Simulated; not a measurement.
# Fe2Ni: a trial structure relaxed, part 2 of 2

Aim: relax Fe2Ni from this start, structure listed in a database for this formula (Fd-3m, No. 227), and see where it ends.

DFT PBE, scalar-relativistic, plane waves, PAW. Earlier steps stand in the parts before.

**3. Relaxing cell and atoms**

Contents of input.yaml:

```yaml
crystal:
  lattice:
    - [0.0, 3.264143, 3.264143]
    - [3.264143, 0.0, 3.264143]
    - [3.264143, 3.264143, 0.0]
  atoms:
    - { symbol: Fe, position: [0.125, 0.125, 0.625], spin: 2.3 }
    - { symbol: Fe, position: [0.125, 0.625, 0.125], spin: 2.3 }
    - { symbol: Fe, position: [0.625, 0.125, 0.125], spin: 2.3 }
    - { symbol: Fe, position: [0.125, 0.125, 0.125], spin: 2.3 }
    - { symbol: Ni, position: [0.75, 0.75, 0.75], spin: 0.87 }
    - { symbol: Ni, position: [0.5, 0.5, 0.5], spin: 0.87 }
basis:
  ecutwfc: 420
kpoints:
  mp_grid: { grid: [10, 10, 10] }
hamiltonian:
  xc: pbe
scf:
  occupations: { method: gaussian, width: 0.1 }
output:
  forces: true
  stress: true
  eigenvalues: true
  populations: true
  write_density: true
  write_potential: true
  elf: true
  volumetric_format: npy
magnetization:
  spin_polarized: true
relax:
  adjacent_minimum: "off"
  f_tol: 0.01
  max_steps: 80
  cell: { stress_tol: 0.05 }
```

Run with:

```sh
$ dft run input.yaml --threads 1 --pin off --max-ram 2560MiB --backend cpu --events-out ev --progress --plain --runs-dir out
```

Output:

```text
Warning: RAYON_NUM_THREADS=1 ignored (pool sized by the plan → 1); use --threads N
Engine: dft, x86_64-unknown-linux-gnu
Pseudopotentials: kind: paw
Pseudopotential: Fe, paw, valence charge 16, recommended cutoff 420 eV (normal), Fe.paw
Pseudopotential: Ni, paw, valence charge 18, recommended cutoff 420 eV (normal), Ni.paw
Functional definition: PBE
  parameter kappa = 0.804
  parameter beta = 0.06672455060314922
  exchange = pbe_x(kappa = kappa, mu = beta*pi^2/3)
  correlation = pbe_c(beta = beta)
Crystal: 6 atoms, lattice volume = 69.556 Å³
Basis set: ecut = 420 eV, 1363 PW (Γ), exchange–correlation on 64×64×64 points (8 copies of the dense FFT grid, shifted against one another)
Bands: 67, of which v1, the nominal top of the filled ones, is band 50 counted from 1 (49 counted from 0)
Symmetry: 48 space group operations
Space group: Fd-3m (ITA 227), of the structure as read, at distance tolerance 4.1e-5 Å
Magnetic group: BNS 227.128 (UNI 1630), of the structure as read, at distance tolerance 4.1e-5 Å
k-points: 47 of 1000
Non-local potential: Fe, projectors of the file, l = 0: 3, l = 1: 2, l = 2: 3, l = 3: 1
Non-local potential: Ni, projectors of the file, l = 0: 3, l = 1: 2, l = 2: 3, l = 3: 1
PAW form: soft (Blöchl's): semilocal exchange-correlation on the pseudo side does not see the compensation charge
PAW one-centre angular grid: Fe, 590 points (default); XC on 64 Gauss nodes
PAW one-centre angular grid: Ni, 590 points (default); XC on 64 Gauss nodes
Initial density: superposition of atomic densities (chi_scale 0.1, normalization cell)
Starting moments: Σ|m| = 10.94 μB on 6 of 6 sites
Initial wavefunctions: pseudopotential atomic-orbital guess
Functional: x = pbe(κ = 0.804, μ = 0.2195149727645171), c = pbe(β = 0.06672455060314922)
SCF iter   1: F=—  HF=-29597.603457 eV  |F-HF|=—  |Δ(HF+E_count)|=         —  Δρ=7.59e-2 (↑4.30e-2 ↓7.59e-2)  dr2=5.36e0  dr2_m=6.23e-1  M=10.096 μB ∫|m|=10.402 μB  β_m=0.30  ethr=3.10e-3  ⟨swp⟩=5.4  Hψ=19788  notcnv=0  defer=90
Mixer restart at iter 1: flushing history
preconditioner: auto → Kerker (q_TF=auto, 2.898 Å⁻¹)  [metal: Δε(μ)=0.013 eV  Ē_g=7.599 eV  σ=0.100 eV  W_gap=0.07  n_scr=26 (ndim 8)  ℏωp=32.1 eV  f_vac=0.000  D(μ)=5.26/eV (n_scr^D=58)]
spin=Collinear: Kerker preconditioning applied to the charge; magnetization (m = ρ↑ − ρ↓) channel mixes plain (no charge-response kernel on spin).
SCF iter   2: F=—  HF=-29596.430604 eV  |F-HF|=—  |Δ(HF+E_count)|=    1.17e0  Δρ=3.80e-2 (↑2.23e-2 ↓3.80e-2)  dr2=9.81e-1  dr2_m=3.57e-1  M=10.075 μB ∫|m|=10.479 μB  β_m=0.39  ethr=3.10e-3  ⟨swp⟩=3.0  Hψ=10241  notcnv=0  defer=621
SCF iter   3: F=—  HF=-29598.533226 eV  |F-HF|=—  |Δ(HF+E_count)|=    2.10e0  Δρ=1.81e-2 (↑1.68e-2 ↓1.81e-2)  dr2=5.14e-1  dr2_m=1.24e-1  M=10.020 μB ∫|m|=10.537 μB  β_m=0.58  ethr=9.81e-4  ⟨swp⟩=2.6  Hψ=9945  notcnv=0  defer=619
SCF iter   4: F=—  HF=-29600.010858 eV  |F-HF|=—  |Δ(HF+E_count)|=    1.48e0  Δρ=1.77e-2 (↑1.68e-2 ↓1.77e-2)  dr2=4.80e-1  dr2_m=1.43e-2  M=9.897 μB ∫|m|=10.503 μB  β_m=0.62  ethr=5.14e-4  ⟨swp⟩=2.8  Hψ=10610  notcnv=0  defer=617
SCF iter   5: F=—  HF=-29600.343953 eV  |F-HF|=—  |Δ(HF+E_count)|=   3.33e-1  Δρ=7.57e-3 (↑7.57e-3 ↓7.42e-3)  dr2=1.56e-1  dr2_m=2.94e-3  M=9.855 μB ∫|m|=10.513 μB  β_m=0.75  ethr=4.80e-4  ⟨swp⟩=2.3  Hψ=9589  notcnv=0  defer=616
SCF iter   6: F=—  HF=-29600.347411 eV  |F-HF|=—  |Δ(HF+E_count)|=         —  Δρ=5.83e-3 (↑3.82e-3 ↓5.83e-3)  dr2=2.00e-2  dr2_m=9.07e-3  M=9.747 μB ∫|m|=10.408 μB  β_m=0.75  ethr=1.56e-4  ⟨swp⟩=2.0  Hψ=9631  notcnv=0  defer=616
Mixer restart at iter 6: flushing history
SCF iter   7: F=—  HF=-29600.355107 eV  |F-HF|=—  |Δ(HF+E_count)|=   7.70e-3  Δρ=3.56e-3 (↑3.56e-3 ↓1.98e-3)  dr2=9.45e-3  dr2_m=6.22e-4  M=9.778 μB ∫|m|=10.438 μB  β_m=0.69  ethr=2.00e-5  ⟨swp⟩=2.5  Hψ=12044  notcnv=0  defer=621
SCF iter   8: F=—  HF=-29600.352739 eV  |F-HF|=—  |Δ(HF+E_count)|=   2.37e-3  Δρ=3.97e-3 (↑1.39e-3 ↓3.97e-3)  dr2=1.47e-2  dr2_m=1.55e-3  M=9.748 μB ∫|m|=10.404 μB  β_m=0.61  ethr=9.45e-6  ⟨swp⟩=2.0  Hψ=12259  notcnv=0  defer=616
SCF iter   9: F=—  HF=-29600.351470 eV  |F-HF|=—  |Δ(HF+E_count)|=   1.27e-3  Δρ=5.06e-4 (↑4.90e-4 ↓5.06e-4)  dr2=3.52e-4  dr2_m=2.35e-6  M=9.761 μB ∫|m|=10.417 μB  β_m=0.56  ethr=9.45e-6  ⟨swp⟩=2.0  Hψ=8333  notcnv=0  defer=619
SCF iter  10: F=—  HF=-29600.351382 eV  |F-HF|=—  |Δ(HF+E_count)|=   8.74e-5  Δρ=2.78e-4 (↑2.78e-4 ↓2.77e-4)  dr2=5.86e-5  dr2_m=1.28e-5  M=9.764 μB ∫|m|=10.420 μB  β_m=0.78  ethr=3.52e-7  ⟨swp⟩=2.2  Hψ=9644  notcnv=0  defer=619
SCF iter  11: F=—  HF=-29600.351449 eV  |F-HF|=—  |Δ(HF+E_count)|=   6.64e-5  Δρ=2.69e-4 (↑1.09e-4 ↓2.69e-4)  dr2=6.29e-5  dr2_m=5.16e-6  M=9.765 μB ∫|m|=10.421 μB  β_m=0.89  ethr=5.86e-8  ⟨swp⟩=2.1  Hψ=8849  notcnv=0  defer=618
SCF iter  12: F=—  HF=-29600.351451 eV  |F-HF|=—  |Δ(HF+E_count)|=   1.76e-6  Δρ=6.12e-5 (↑3.81e-5 ↓6.12e-5)  dr2=4.09e-6  dr2_m=1.39e-7  M=9.764 μB ∫|m|=10.420 μB  β_m=0.91  ethr=5.86e-8  ⟨swp⟩=1.7  Hψ=7117  notcnv=0  defer=617
SCF iter  13: F=—  HF=-29600.351450 eV  |F-HF|=—  |Δ(HF+E_count)|=   8.04e-7  Δρ=1.46e-5 (↑5.19e-6 ↓1.46e-5)  dr2=1.52e-7  dr2_m=2.82e-8  M=9.764 μB ∫|m|=10.420 μB  β_m=0.96  ethr=4.09e-9  ⟨swp⟩=2.0  Hψ=7950  notcnv=0  defer=617
SCF iter  14: F=—  HF=-29600.351450 eV  |F-HF|=—  |Δ(HF+E_count)|=   3.68e-9  Δρ=2.52e-6 (↑2.52e-6 ↓1.82e-6)  dr2=8.26e-9  dr2_m=3.67e-10  M=9.764 μB ∫|m|=10.420 μB  β_m=0.95  ethr=1.52e-10  ⟨swp⟩=1.8  Hψ=7359  notcnv=0  defer=617
SCF iter  15: F=-29600.351450 eV  HF=-29600.351450 eV  |F-HF|=4.63e-9  |Δ(HF+E_count)|=   2.22e-9  Δρ=1.60e-6 (↑1.03e-6 ↓1.60e-6)  dr2=4.49e-9  dr2_m=1.66e-10  M=9.764 μB ∫|m|=10.420 μB  ethr=8.26e-12  ⟨swp⟩=11.2  Hψ=40569  notcnv=0
SCF 1 converged in 15 iterations: F = -29600.351450 eV  dr2 = 4.49e-9
relax step   1: F+E_penalty+E_count = -29600.35144973 eV  Δ(F+E_penalty+E_count) = +0.000e0 eV  max|allowed force component| = 4.048e-18 eV/Å  Δτ_max = 0.0000 Å  P = +1.960 GPa  Ω = 69.556 Å³  (15 SCF iters, dr2 threshold 1.00e-7 eV, accepted)
[... 18 lines left out ...]
relax step   2: F+E_penalty+E_count = -29600.35487150 eV  Δ(F+E_penalty+E_count) = -3.422e-3 eV  max|allowed force component| = 2.149e-17 eV/Å  Δτ_max = 0.0000 Å  P = +0.852 GPa  Ω = 69.973 Å³  energy of the carried Pulay correction = -2.280e-4 eV  (10 SCF iters, dr2 threshold 6.00e-7 eV, accepted)
[... 14 lines left out ...]
relax step   3: F+E_penalty+E_count = -29600.35556524 eV  Δ(F+E_penalty+E_count) = -6.937e-4 eV  max|allowed force component| = 8.095e-18 eV/Å  Δτ_max = 0.0000 Å  P = +0.014 GPa  Ω = 70.297 Å³  energy of the carried Pulay correction = -4.043e-4 eV  (9 SCF iters, dr2 threshold 6.00e-7 eV, accepted)
[... 15 lines left out ...]
relax step   4: F+E_penalty+E_count = -29600.35595418 eV  Δ(F+E_penalty+E_count) = -3.889e-4 eV  max|allowed force component| = 5.782e-18 eV/Å  Δτ_max = 0.0000 Å  P = +0.013 GPa  Ω = 70.297 Å³  stress off target by 1.26e-2 GPa  SCF on the basis re-selected at this cell (its energy is not comparable with the rows above)  (10 SCF iters)
basis re-selected at this cell: Δ(F+E_penalty+E_count) = -3.889e-4 eV, ΔP = -0.002 GPa vs the last step (what re-selecting the basis moved, of the pressure what is left beyond the Pulay correction that the steps carried, after the strain that the cell walked since its last selection, with what the two solves' SCF thresholds leave and, on support functions, any second-order correction that the steps lacked; it is no measure of the basis error at this ecutwfc). This SCF's stress stands 1.26e-2 GPa from its target on what of the cell is left free (relax.cell.stress_tol is 5.00e-2 GPa) and its largest allowed force component is 5.78e-18 eV/Å (relax.f_tol is 1.00e-2 eV/Å): within both
SCF converged after 10 iterations
Magnetization: 9.8196 μB (54.9098 up, 45.0902 down)
Absolute magnetization: 10.4947 μB (∫|ρ↑−ρ↓|, with the PAW one-centre terms)
Spin contamination: 0.1651 ħ² per cell (⟨S²⟩ above its minimum at these occupations)
Per-site moments (μB) at R_I (Å): [(2.0883684598120595, 0.9554585645577256), (2.0883684598120604, 0.9554585645577254), (2.088368459812059, 0.9554585645577254), (2.0883684598120618, 0.9554585645577256), (0.7613706130369429, 1.1203744772649569), (0.7613706130369433, 1.1203744772649569)]
Free energy (F): -29600.355954 eV
Harris-Foulkes:  -29600.355954 eV  (|F-HF|=3.64e-12)
Internal energy: -29600.335628 eV  (E = F + TS)
E sigma→0 (E₀):  -29600.345791 eV
Entropy (-TS):   -0.020326 eV (-3.388 meV/atom)
Fermi energy:    17.591335 eV
--- Per-component energies (eV) ---
  E_band       = -1507.178327
  E_kinetic    = 1970.695387
  E_local      = -15782.297675  (includes V_loc(G=0)·N_el)
  E_nonlocal   = 2148.176329
  E_hartree    = 6617.808118
  E_xc         = -640.236584
  E_vxc        = -824.652742  (∫ρ·V_xc dr)
  E_paw        = -8729.318499  (= ΣΔE_a)
  E_vpaw       = -2254.720630  (= ΣTr[D̂ρ^β])
  E_aug_tail   = 0.004780  (compensation charges beyond the density's cutoff)
  E_ewald      = -15185.167484
  E_smearing   = -0.020326  (= −TS)
  E_closure    = 0.000000  (closes the sum)
  Σ components = -29600.355954   (vs F -29600.355954, Δ=0.00e0)
--- Forces (eV/Å), atoms counted from 1 ---
  atom   1  Fe    -0.00000000     0.00000000    -0.00000000
  atom   2  Fe    -0.00000000     0.00000000    -0.00000000
  atom   3  Fe    -0.00000000     0.00000000     0.00000000
  atom   4  Fe     0.00000000     0.00000000    -0.00000000
  atom   5  Ni     0.00000000     0.00000000    -0.00000000
  atom   6  Ni     0.00000000    -0.00000000     0.00000000
  max |Σ_I F_I| component: 6.94e-18 eV/Å
--- Stress (GPa, compression-positive) ---
        0.012610       0.000000       0.000000
        0.000000       0.012610       0.000000
        0.000000       0.000000       0.012610
  P = ⅓ Tr σ = 0.0126 GPa (0.126 kbar)
--- Band table (eV; the first three rows and the last of 94) ---
  k-point 0 ↑: bands = ["-86.0564", "-86.0532", "-70.6462", "-70.5073", "-70.5073", "-70.5073", "-46.4364", "-46.4364", "-46.4364", "-46.4231", "-46.4231", "-46.4231", "-37.0173", "-36.8332", "-36.8332", "-36.8332", "-36.7695", "-36.7695", "-36.5008", "-36.5008", "-36.5008", "-36.2295", "-36.2295", "-36.2295", "8.9787", "11.6441", "12.9785", "12.9785", "12.9785", "13.4963", "13.4963", "13.4963", "14.1066", "14.1066", "14.9059", "14.9059", "15.2716", "15.2716", "15.2716", "15.5215", "15.5215", "15.5215", "15.7670", "15.7670", "16.3314", "16.3314", "16.3314", "16.9193", "16.9193", "16.9193", "16.9476", "16.9476", "18.3520", "18.3520", "18.3520", "19.2050", "20.3618", "20.3618", "20.3618", "24.1251", "24.1251", "24.1251", "24.7332", "24.8792", "24.8792", "24.9853", "28.0529"]
[... 3 lines left out ...]
--- Relaxed structure (3 steps of the walk, 3 accepted, 1 SCFs on fresh bases) ---
  F+E_penalty+E_count = -29600.35595418 eV   max|allowed force component| = 5.782e-18 eV/Å   (the final SCF, on the basis selected at the relaxed cell)
  cell:  # Å, volume = 70.2973 Å³
    - [-5.09537203289559e-35, 3.2756908128074302, 3.2756908128074302]
    - [3.2756908128074302, -6.448830229133481e-35, 3.2756908128074302]
    - [3.2756908128074302, 3.2756908128074302, 6.369215041119489e-35]
  atoms:
    - { symbol: Fe, position: [0.125, 0.125, 0.6250000000000001] }
    - { symbol: Fe, position: [0.125, 0.6250000000000001, 0.12499999999999994] }
    - { symbol: Fe, position: [0.6250000000000001, 0.125, 0.12499999999999994] }
    - { symbol: Fe, position: [0.125, 0.125, 0.125] }
    - { symbol: Ni, position: [0.7499999999999999, 0.7499999999999999, 0.7499999999999999] }
    - { symbol: Ni, position: [0.5, 0.5, 0.5] }
--- Löwdin populations: 6 sites ---
  site symbol       q [e]    m [muB]
     0     Fe     15.8562     2.1648
     1     Fe     15.8562     2.1648
     2     Fe     15.8562     2.1648
     3     Fe     15.8562     2.1648
     4     Ni     17.7005     0.7282
     5     Ni     17.7005     0.7282
  spilling = 0.011743 (of n_electrons = 100.000000)
```

It took 2.3 min on 1 thread of Intel Xeon Platinum 8488C (Sapphire Rapids), shared host; peak memory 0.68 GiB.

Step by step:

| step | E - E(step 1) (eV/cell) | largest force component (eV/Å) | pressure (GPa) | volume (Å³) |
| --- | --- | --- | --- | --- |
| 1 | 0.0000 | 0.0000 | 1.96 | 69.56 |
| 2 | -0.0034 | 0.0000 | 0.85 | 69.97 |
| 3 | -0.0041 | 0.0000 | 0.01 | 70.30 |
| 4 | -0.0045 | 0.0000 | 0.01 | 70.30 |

Step 1 is the start. Step 4 repeats the geometry before it on a plane-wave basis chosen anew for that cell, so its energy need not be comparable with the rows above.

Lengths and angles in the start's conventional setting:

|  | before | after | change |
| --- | --- | --- | --- |
| a (Å) | 6.528 | 6.551 | +0.4 % |
| b (Å) | 6.528 | 6.551 | +0.4 % |
| c (Å) | 6.528 | 6.551 | +0.4 % |
| volume (Å³/atom) | 11.59 | 11.72 | +1.1 % |
| shortest distance (Å) | 2.308 | 2.316 | +0.4 % |
| space group (0.01 Å) | Fd-3m | Fd-3m | same |

Forces and stress were held to the start's 48 operations: a distortion of lower symmetry was not tested.

By site:

```csv
atom,moment in the atom's sphere (μB),Löwdin electrons
Fe1,2.09,15.86
Fe2,2.09,15.86
Fe3,2.09,15.86
Fe4,2.09,15.86
Ni5,0.76,17.70
Ni6,0.76,17.70
```

The Löwdin counts miss 1.17 of the 100 electrons, which the atomic orbitals do not span, so they are no charges.

The maps below are laid out on this run's own conventional cell (a, b, c = 6.551, 6.551, 6.551 Å).

Density in a lattice plane of the grid's cell (edges 6.55 and 6.55 Å, at 0.125 of the third edge), which holds Fe.

Ten even steps from ' ' (0.19 e/Å³) to '@' (26.83 e/Å³):
```
                                        ..::::  
                                      ..**@@**..
                                      ..**@@**..
                                        ..::..  
                                                
                            ..::..              
                          ..**@@**..            
                          ..**@@**..            
                            ..::..              
                                                
                ..::::                          
              ..**@@**..                        
              ..**@@**..                        
                ..::..                          
                                                
    ..::..                                      
  ..**@@**..                                    
  ..**@@**..                                    
    ..::..                                      
                                                
```
Columns run along the first of these edges and rows up along the second, over one cell in 24 and 20 even steps from the bottom left corner. Atoms in the plane (fractional): Fe at (0.38, 0.38), Fe at (0.88, 0.88), Fe at (0.12, 0.12), Fe at (0.62, 0.62).

ELF in the same plane.

Ten even steps from '0' (0.14) to '9' (0.83):
```
011111221000000121024542
012322111100001220048984
002210000111122321148984
012100000012211111124542
012000000021000111111100
221000000121024542111111
111100001220048984112322
000111122321048984002210
000012211111024542012100
100012000001110000021000
000121024542011111221000
001220048984012322111100
122321148984002210000111
211111124542012100000012
000111111100012000000021
024542111111221000000121
048984112322111100001220
048984002210000111122321
024542012100000012211111
110000021000100012000001
```
Columns run along the first of these edges and rows up along the second, over one cell in 24 and 20 even steps from the bottom left corner. Atoms in the plane (fractional): Fe at (0.38, 0.38), Fe at (0.88, 0.88), Fe at (0.12, 0.12), Fe at (0.62, 0.62).

Both are smooth fields of the valence electrons: close to the nuclei they are not physical.

Spin density (up less down) in a lattice plane of the grid's cell (edges 6.55 and 6.55 Å, at 0.125 of the third edge), which holds Fe.

Values in e/Å³, 12 rows by 12 columns:
```
 0.09 -0.01 -0.01 -0.01 -0.01  0.00  0.00 -0.02 -0.01  0.18  2.11  1.71
 0.15 -0.01 -0.02  0.00  0.00 -0.01 -0.01 -0.01 -0.01  0.11  1.69  2.11
 0.03 -0.01  0.00  0.03  0.00 -0.01  0.03  0.18  0.11  0.01  0.11  0.18
-0.01 -0.01  0.00  0.00 -0.02 -0.01  0.15  2.10  1.69  0.11 -0.01 -0.01
 0.00  0.00 -0.01 -0.01 -0.01 -0.01  0.09  1.73  2.10  0.18 -0.01 -0.02
 0.03  0.00 -0.01  0.03  0.15  0.09  0.00  0.09  0.15  0.03 -0.01  0.00
 0.00 -0.02 -0.01  0.18  2.11  1.71  0.09 -0.01 -0.01 -0.01 -0.01  0.00
-0.01 -0.01 -0.01  0.11  1.69  2.11  0.15 -0.01 -0.02  0.00  0.00 -0.01
 0.03  0.18  0.11  0.01  0.11  0.18  0.03 -0.01  0.00  0.03  0.00 -0.01
 0.15  2.10  1.69  0.11 -0.01 -0.01 -0.01 -0.01  0.00  0.00 -0.02 -0.01
 0.09  1.73  2.10  0.18 -0.01 -0.02  0.00  0.00 -0.01 -0.01 -0.01 -0.01
 0.00  0.09  0.15  0.03 -0.01  0.00  0.03  0.00 -0.01  0.03  0.15  0.09
```
Columns run along the first of these edges and rows up along the second, over one cell in 12 and 12 even steps from the bottom left corner. Atoms in the plane (fractional): Fe at (0.38, 0.38), Fe at (0.88, 0.88), Fe at (0.12, 0.12), Fe at (0.62, 0.62).

The highest ELF values outside the cores: 0.45 between the atoms, 1.4 Å from Fe.

**4. Results**

What follows sums up all 2 parts. Changes of volume or cell count from the first structure of part 1.

Formation energies count from the elements, computed with the same settings in runs not shown here.

```
                          quantity                                                                      value
               cell (conventional)  a = 6.551 Å, b = 6.551 Å, c = 6.551 Å, α = 90.00°, β = 90.00°, γ = 90.00°
                       space group                                                            Fd-3m (No. 227)
                            volume                                                              11.72 Å³/atom
                   gap on the mesh                                                               none (metal)
formation energy from the elements                                                             +0.173 eV/atom
                    largest moment                                                                    2.09 μB
```

In words: The space group stayed Fd-3m, and from the first guess the volume went from 11.59 to 11.72 Å³/atom. The formation energy of +0.17 eV/atom is positive, so the elements lie lower than this structure; another structure of the compound can lie lower.
